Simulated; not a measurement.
# GaN: two normal modes frozen in, part 3 of 3

How does the energy of GaN (F-43m, No. 216; 2 atoms in the cell) change over two coordinates at once? A grid of runs gives the map.

DFT PBEsol, scalar-relativistic, plane waves, PAW. Earlier steps stand in the parts before.

### 18 What came out

What follows sums up all 3 parts. Changes of volume or cell count from the first structure of part 1.

| quantity | value |
| --- | --- |
| relaxed cell (conventional) | a = 4.498 Å, b = 4.498 Å, c = 4.498 Å, α = 90.00°, β = 90.00°, γ = 90.00° |
| space group (0.01 Å) | F-43m (No. 216) |
| volume | 11.37 Å³/atom |
| lowest point | (0.000 Å, 0.000 Å), 0 meV |
| highest computed point | (−0.130 Å, −0.130 Å), 314 meV above the lowest |
| modes | 6 from 0 to 537 cm⁻¹ |
| band gap on the k-mesh (eV) | 1.43 at (−0.130 Å, −0.130 Å) to 1.71 at (0.000 Å, 0.000 Å); 1.71 at the lowest point |
| time for all points | 4.9 min on 1 thread, shared host |
| step 8, run with occupations.method fixed, width left out (against step 7) | converged, 6 SCF cycles |

The relaxed volume is 0.6 % smaller than at the start. No mode of this cell is imaginary beyond 10 cm⁻¹; other wave vectors were not probed. The lowest computed point is at (0.000 Å, 0.000 Å), which is the relaxed high-symmetry cell itself. The grid shows no other well, apart from its symmetry copies. The highest computed point, (−0.130 Å, −0.130 Å), lies 314 meV above the lowest. Round the minimum the two coordinates are nearly uncoupled. With the other coordinates free, the energies away from the reference would be the same or lower.

These are semilocal Kohn-Sham gaps, which aren't the measured quantity. Such gaps usually fall short of the measured ones.

Hardware used for the timed run behind this: one thread of Arm Neoverse N1. The machine was shared, and the program was a development build.
